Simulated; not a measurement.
Crystal: YbCu4Ni.

```
Yb Cu Ni
1.0
     0.00000    3.44727    3.44727
     3.44727    0.00000    3.44727
     3.44727    3.44727    0.00000
Yb Cu Ni
1 4 1
Direct
  0.00000 0.00000 0.00000
  0.12708 0.62431 0.62431
  0.62431 0.62431 0.62431
  0.62431 0.62431 0.12708
  0.62431 0.12708 0.62431
  0.25000 0.25000 0.25000
```

The cell is a database's computed one.

| Property | Result |
| --- | --- |
| Program | unnamed code |
| Task | single point |
| Functional | PBEsol |
| Potentials or basis | built-in PAW |
| Cutoff | 420 eV (not typed: the program's choice for these potentials) |
| k mesh | 7 × 7 × 7 |
| Occupations | fermi-dirac, width 0.05 eV |
| Spin | collinear spin, ferromagnetic start |
| Starting moments | [1.0, 0.6, 0.6, 0.6, 0.6, 1.0] μB |

On this cell: pressure -1.8 GPa; largest force 0.107 eV/Å; net moment 0.00 μB per cell; band gap on the k mesh none (metal or under the smearing width).

The same run follows on a disturbed copy (atoms moved at random, drawn with an rms of 0.05 Å):

```
CELL_PARAMETERS angstrom
0.00000 3.44727 3.44727
3.44727 0.00000 3.44727
3.44727 3.44727 0.00000
ATOMIC_POSITIONS crystal
Yb 0.99303 0.00590 0.99814
Cu 0.12123 0.61820 0.64340
Cu 0.62333 0.62442 0.63104
Cu 0.61510 0.63466 0.13311
Cu 0.62157 0.11924 0.63458
Ni 0.24775 0.25020 0.24449
```

Task: What changes?

Result: The energy (extrapolated to zero smearing) moves by +6.0 meV/atom; pressure -1.6 GPa; largest force 0.630 eV/Å; net moment 0.00 μB per cell; band gap on the k mesh none (metal or under the smearing width).

Forces on the atoms (eV/Å):
```
Yb   0.133  0.314 -0.084
Cu  -0.290 -0.005  0.302
Cu  -0.183 -0.191 -0.210
Cu   0.097  0.284 -0.440
Cu   0.210 -0.406  0.434
Ni   0.033  0.004 -0.004
```

Stress tensor (GPa, compression positive):
```
-1.90 -0.05  0.49
-0.05 -1.71  0.35
 0.49  0.35 -1.15
```

Caveats: spin-orbit coupling is left out, which moves the levels of the heavy elements; without U or exact exchange the f levels are misplaced, which can close gaps and shift moments and volumes; the PAW data sets come from PBE, with cores solved anew for the run's functional, which leaves a small shift of forces and pressure; the starting moments weren't kept.

Cost: of two timed runs behind this (PBEsol single point; inputs of 6 atoms), the shorter took 45 s of wall time and the longer 6.6 min, on one thread of Intel Xeon at 2.3 GHz. Launch command: `dft run input.yaml --threads 1 --pin off --max-ram 3584MiB --backend cpu --events-out ev --progress --plain --runs-dir out`. The hosts were shared, and the program was a development build.
